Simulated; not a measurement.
# H6N3NbS: single points with varied inputs, part 2 of 2

Gaussian basis; the settings change from run to run. Earlier steps stand in the parts before.

## (6) rPW86-PBE/def2-mTZVP

This run has multiplicity 3, high accuracy.

Input file in.yaml:

```yaml
crystal:
  periodic: [false, false, false]
  atoms:
    - {symbol: N, position_ang: [-1.602713, 0.837902, -0.405434]}
    - {symbol: Nb, position_ang: [0.260614, 0.359318, 0.013728]}
    - {symbol: N, position_ang: [0.294642, -0.558227, 1.755476]}
    - {symbol: N, position_ang: [0.911868, -0.887791, -1.363704]}
    - {symbol: S, position_ang: [1.495190, 2.126248, 0.071263]}
    - {symbol: H, position_ang: [-1.987756, 1.765877, -0.300680]}
    - {symbol: H, position_ang: [-2.219424, 0.268193, -0.967504]}
    - {symbol: H, position_ang: [1.006112, -0.415955, 2.458279]}
    - {symbol: H, position_ang: [-0.499861, -1.035124, 2.158159]}
    - {symbol: H, position_ang: [1.517881, -0.623790, -2.127524]}
    - {symbol: H, position_ang: [0.888748, -1.893651, -1.271359]}
basis:
  gaussian: {orbitals: def2-mTZVP}
magnetization: {spin_polarized: true, initial_magnetization: 2}
hamiltonian: {xc: {name: rPW86-PBE}}
accuracy: high
```

Run with:

```sh
$ dft run in.yaml --threads 4 --pin off --events-out ev --progress --plain --max-ram 11315MiB
```

Standard output:

```text
Functional definition: rPW86-PBE
  name "rPW86-PBE"
  cite "Murray, Lee & Langreth, J. Chem. Theory Comput. 5, 2754 (2009) doi:10.1021/ct900365q"
  cite "Perdew, Burke & Ernzerhof, Phys. Rev. Lett. 77, 3865 (1996) doi:10.1103/PhysRevLett.77.3865"
  parent pbe
  exchange = rpw86_x
  correlation = pbe_c
2620 factors; integrals over basis functions are off by at most 1.1e-8 eV
mean field evaluation 1: about -16943.4587 eV, gradient 9.6e1 eV
mean field evaluation 2: about -16709.1790 eV, gradient 1.9e2 eV
mean field evaluation 4: about -16968.3316 eV, gradient 3.9e1 eV
mean field evaluation 8: about -16977.5080 eV, gradient 1.2e1 eV
mean field evaluation 16: about -16978.4897 eV, gradient 4.0e0 eV
mean field evaluation 32: about -16978.1598 eV, gradient 5.2e0 eV
mean field evaluation 64: about -16978.5457 eV, gradient 2.5e0 eV
mean field evaluation 96: about -16978.4081 eV, gradient 3.9e-1 eV
mean field evaluation 128: about -16978.6008 eV, gradient 2.6e-3 eV
mean field evaluation 160: about -16975.9544 eV, gradient 1.4e1 eV
mean field evaluation 192: about -16978.3237 eV, gradient 3.0e0 eV
mean field evaluation 224: about -16978.5184 eV, gradient 2.3e0 eV
mean field -16978.60081238 eV, -623.9520713461 hartree, gradient 2.4e-8 eV, S^2 2.003724; 20 other end points of the search recorded, 0 dependent functions left out
reference -16978.60083440 eV, -623.9520721552 hartree; 29, 27 occupied and 101, 103 virtual orbitals, 2620 factors
Total energy: -16978.60083440 eV, -623.9520721552 hartree
```

Wall time 2.4 min (4 threads of Arm Neoverse V2, shared host); peak memory 1.1 GiB.

⟨S²⟩ 2.004.

## (7) r2SCAN0/def2-SVPD

Options: a grid of angular degree 23, D4 dispersion.

Changes to in.yaml since step 6:

```diff
@@ -15,5 +15,4 @@
 basis:
-  gaussian: {orbitals: def2-mTZVP}
-magnetization: {spin_polarized: true, initial_magnetization: 2}
-hamiltonian: {xc: {name: rPW86-PBE}}
-accuracy: high
+  gaussian: {orbitals: def2-SVPD, final_grid: {core_spheres: 8, valence_spheres: 7, degree: 23}}
+hamiltonian: {xc: {name: r2SCAN0}, dispersion: d4}
+output: {forces: true}
```

The command is unchanged.

Standard output:

```text
Functional definition: r2SCAN0
  name "r2SCAN0"
  cite "Bursch, Neugebauer, Ehlert & Grimme, J. Chem. Phys. 156, 134105 (2022) doi:10.1063/5.0086040"
  cite "Furness, Kaplan, Ning, Perdew & Sun, J. Phys. Chem. Lett. 11, 8208 (2020) doi:10.1021/acs.jpclett.0c02405"
  cite "Furness, Kaplan, Ning, Perdew & Sun, J. Phys. Chem. Lett. 11, 9248 (2020) doi:10.1021/acs.jpclett.0c03077"
  parent r2scan
  parameter a = 0.25
  parameter k0 = 0.174
  parameter k1 = 0.065
  parameter a1 = 4.9479
  exchange = (1 - a)*r2scan_x(k0 = k0, k1 = k1, a1 = a1) + a*exact_x
  correlation = r2scan_c
1506 factors; their error is unknown
mean field evaluation 1: about -16933.0863 eV, gradient 8.4e1 eV
mean field evaluation 2: about -16893.8116 eV, gradient 1.6e2 eV
mean field evaluation 4: about -16945.9369 eV, gradient 2.1e1 eV
mean field evaluation 8: about -16947.2027 eV, gradient 2.1e-1 eV
mean field evaluation 16: about -16947.2857 eV, gradient 2.5e-4 eV
mean field -16947.28565076 eV, -622.8012603826 hartree, gradient 2.6e-5 eV, S^2 0.000000; 0 other end points of the search recorded, 0 dependent functions left out
the calculation of the forces begins
reference -16947.28566944 eV, -622.8012610691 hartree; 28, 28 occupied and 141, 141 virtual orbitals, 1506 factors
Total energy: -16947.37159073 eV, -622.8044186183 hartree
Atom 0 at    -1.602713     0.837902    -0.405434 Å, force     0.065327    -0.005154    -0.007848 eV/Å
Atom 1 at     0.260614     0.359318     0.013728 Å, force    -0.040595    -0.056351    -0.004495 eV/Å
Atom 2 at     0.294642    -0.558227     1.755476 Å, force    -0.007920     0.041936    -0.034557 eV/Å
Atom 3 at     0.911868    -0.887791    -1.363704 Å, force     0.002558     0.037956     0.051275 eV/Å
Atom 4 at     1.495190     2.126248     0.071263 Å, force     0.019267     0.029639     0.000147 eV/Å
Atom 5 at    -1.987756     1.765877    -0.300680 Å, force    -0.013005     0.019277     0.010796 eV/Å
Atom 6 at    -2.219424     0.268193    -0.967504 Å, force    -0.018399    -0.023202     0.001343 eV/Å
Atom 7 at     1.006112    -0.415955     2.458279 Å, force     0.020193    -0.002852     0.014183 eV/Å
Atom 8 at    -0.499861    -1.035124     2.158159 Å, force    -0.016307    -0.022988    -0.004085 eV/Å
Atom 9 at     1.517881    -0.623790    -2.127524 Å, force     0.007136     0.005626    -0.024098 eV/Å
Atom 10 at     0.888748    -1.893651    -1.271359 Å, force    -0.018255    -0.023887    -0.002660 eV/Å
Dipole moment:    -0.507941    -0.727053    -0.023591 e Å
```

Run time: 3.8 s. Hardware: 4 threads of Arm Neoverse V2, shared host.

Largest force 0.070 eV/Å, dipole 4.26 D.

## (8) r2SCAN/def2-SVP

Options: atoms shaken by 0.03 Å, D4 dispersion.

Input file in.yaml:

```yaml
crystal:
  periodic: [false, false, false]
  atoms:
    - {symbol: N, position_ang: [-1.594700, 0.872289, -0.408290]}
    - {symbol: Nb, position_ang: [0.211382, 0.335310, 0.016321]}
    - {symbol: N, position_ang: [0.341707, -0.551854, 1.766091]}
    - {symbol: N, position_ang: [0.907596, -0.877877, -1.283951]}
    - {symbol: S, position_ang: [1.480216, 2.110976, 0.081655]}
    - {symbol: H, position_ang: [-1.994508, 1.754834, -0.244706]}
    - {symbol: H, position_ang: [-2.180456, 0.227826, -0.998525]}
    - {symbol: H, position_ang: [1.001613, -0.452776, 2.420736]}
    - {symbol: H, position_ang: [-0.560105, -1.017368, 2.185071]}
    - {symbol: H, position_ang: [1.531583, -0.633469, -2.168489]}
    - {symbol: H, position_ang: [0.897002, -1.827995, -1.277283]}
basis:
  gaussian: {orbitals: def2-SVP}
hamiltonian: {xc: {name: r2SCAN}, dispersion: d4}
output: {forces: true}
```

The command is unchanged.

Standard output:

```text
Functional definition: r2SCAN
  name "r2SCAN"
  cite "Furness, Kaplan, Ning, Perdew & Sun, J. Phys. Chem. Lett. 11, 8208 (2020) doi:10.1021/acs.jpclett.0c02405"
  cite "Furness, Kaplan, Ning, Perdew & Sun, J. Phys. Chem. Lett. 11, 9248 (2020) doi:10.1021/acs.jpclett.0c03077"
  parent r2scan
  parameter k0 = 0.174
  parameter k1 = 0.065
  parameter a1 = 4.9479
  exchange = r2scan_x(k0 = k0, k1 = k1, a1 = a1)
  correlation = r2scan_c
1346 factors; their error is unknown
mean field evaluation 1: about -16928.8116 eV, gradient 9.8e1 eV
mean field evaluation 2: about -16829.5474 eV, gradient 2.1e2 eV
mean field evaluation 4: about -16939.1226 eV, gradient 6.0e1 eV
mean field evaluation 8: about -16948.3742 eV, gradient 5.0e-1 eV
mean field evaluation 16: about -16948.3086 eV, gradient 8.8e-4 eV
mean field -16948.30856564 eV, -622.8388518111 hartree, gradient 5.2e-5 eV, S^2 0.000000; 0 other end points of the search recorded, 0 dependent functions left out
the calculation of the forces begins
reference -16948.30859560 eV, -622.8388529120 hartree; 28, 28 occupied and 93, 93 virtual orbitals, 1346 factors
Total energy: -16948.38081545 eV, -622.8415069426 hartree
Atom 0 at    -1.594700     0.872289    -0.408290 Å, force    -0.794553    -2.529771    -1.097761 eV/Å
Atom 1 at     0.211382     0.335310     0.016321 Å, force     1.383830     1.498442     1.293895 eV/Å
Atom 2 at     0.341707    -0.551854     1.766091 Å, force    -6.019899    -1.834700    -2.358481 eV/Å
Atom 3 at     0.907596    -0.877877    -1.283951 Å, force     2.224966     3.055072    -4.014058 eV/Å
Atom 4 at     1.480216     2.110976     0.081655 Å, force    -0.143193    -0.146042    -0.047549 eV/Å
Atom 5 at    -1.994508     1.754834    -0.244706 Å, force    -0.955624     1.505055     0.069087 eV/Å
Atom 6 at    -2.180456     0.227826    -0.998525 Å, force     0.414177     1.119684     0.732263 eV/Å
Atom 7 at     1.001613    -0.452776     2.420736 Å, force     3.398992     0.486827     3.529108 eV/Å
Atom 8 at    -0.560105    -1.017368     2.185071 Å, force     2.324256     1.088272    -0.856697 eV/Å
Atom 9 at     1.531583    -0.633469    -2.168489 Å, force    -1.652687    -0.286554     2.420776 eV/Å
Atom 10 at     0.897002    -1.827995    -1.277283 Å, force    -0.180267    -3.956285     0.329418 eV/Å
Dipole moment:    -0.612740    -0.814617    -0.101694 e Å
```

Wall time 3.6 s (4 threads of Arm Neoverse V2, shared host).

Largest force 6.721 eV/Å, dipole 4.92 D.

## (9) BHLYP/def2-SVP

Set apart from the defaults: D3(BJ) dispersion.

Input file in.yaml:

```yaml
crystal:
  periodic: [false, false, false]
  atoms:
    - {symbol: N, position_ang: [-1.602713, 0.837902, -0.405434]}
    - {symbol: Nb, position_ang: [0.260614, 0.359318, 0.013728]}
    - {symbol: N, position_ang: [0.294642, -0.558227, 1.755476]}
    - {symbol: N, position_ang: [0.911868, -0.887791, -1.363704]}
    - {symbol: S, position_ang: [1.495190, 2.126248, 0.071263]}
    - {symbol: H, position_ang: [-1.987756, 1.765877, -0.300680]}
    - {symbol: H, position_ang: [-2.219424, 0.268193, -0.967504]}
    - {symbol: H, position_ang: [1.006112, -0.415955, 2.458279]}
    - {symbol: H, position_ang: [-0.499861, -1.035124, 2.158159]}
    - {symbol: H, position_ang: [1.517881, -0.623790, -2.127524]}
    - {symbol: H, position_ang: [0.888748, -1.893651, -1.271359]}
basis:
  gaussian: {orbitals: def2-SVP}
hamiltonian: {xc: {name: BHLYP}, dispersion: d3bj}
```

The command is unchanged.

Standard output:

```text
Functional definition: BHLYP
  name "BHLYP"
  cite "Becke, J. Chem. Phys. 98, 1372 (1993) doi:10.1063/1.464304"
  cite "Becke, Phys. Rev. A 38, 3098 (1988) doi:10.1103/PhysRevA.38.3098"
  cite "Lee, Yang & Parr, Phys. Rev. B 37, 785 (1988) doi:10.1103/PhysRevB.37.785"
  parameter a = 0.5
  exchange = (1 - a)*b88_x + a*exact_x
  correlation = lyp_c
1514 factors; their error is unknown
mean field evaluation 1: about -16932.4922 eV, gradient 7.8e1 eV
mean field evaluation 2: about -16914.6013 eV, gradient 1.2e2 eV
mean field evaluation 4: about -16944.5086 eV, gradient 9.8e0 eV
mean field evaluation 8: about -16944.7910 eV, gradient 1.0e-1 eV
mean field evaluation 16: about -16944.9711 eV, gradient 4.8e-4 eV
mean field -16944.97107719 eV, -622.7162013728 hartree, gradient 2.8e-5 eV, S^2 0.000000; 0 other end points of the search recorded, 0 dependent functions left out
reference -16944.97131294 eV, -622.7162100364 hartree; 28, 28 occupied and 93, 93 virtual orbitals, 1514 factors
Total energy: -16945.42870801 eV, -622.7330189953 hartree
```

Run time: 1.6 s. Hardware: 4 threads of Arm Neoverse V2, shared host.

## (10) All runs side by side

| level | charge | multiplicity | geometry | functions | energy (eV) | time |
| --- | --- | --- | --- | --- | --- | --- |
| wB97X-V/def2-SVP | 0 | 3 | shaken | 121 | -16941.700 | 31 s |
| PBE/def2-mTZVPP | 0 | 1 | shaken | 162 | -16950.812 | 1.9 s |
| LC-wPBE/def2-TZVP | 0 | 1 | relaxed | 206 | -16954.647 | 3 s |
| wB97X-V/def2-mTZVP | 0 | 1 | shaken | 130 | -16942.791 | 61 s |
| rPW86-PBE/def2-mTZVP | 0 | 3 | relaxed | 130 | -16978.601 | 2.4 min |
| r2SCAN0/def2-SVPD | 0 | 1 | relaxed | 169 | -16947.372 | 3.8 s |
| r2SCAN/def2-SVP | 0 | 1 | shaken | 121 | -16948.381 | 3.6 s |
| BHLYP/def2-SVP | 0 | 1 | relaxed | 121 | -16945.429 | 1.6 s |

## (11) Results

This closing draws on all 2 parts.

| quantity | value |
| --- | --- |
| runs | 8 |
| quickest | BHLYP/def2-SVP, 1.6 s |
| slowest | rPW86-PBE/def2-mTZVP, 2.4 min |
| spread of total energies, same state and geometry | 9.2 eV |

rPW86-PBE/def2-mTZVP took 89 times as long as BHLYP/def2-SVP. The jobs differ in tasks and options as well as level. The totals spread over 9 eV; they can't be compared across methods or bases. At the PBE0-D4/def2-TZVP geometry and in the same state, the sound runs without point charges leave forces up to 0.07 eV/Å (r2SCAN0/def2-SVPD), against 25.8 eV/Å where the atoms were moved.
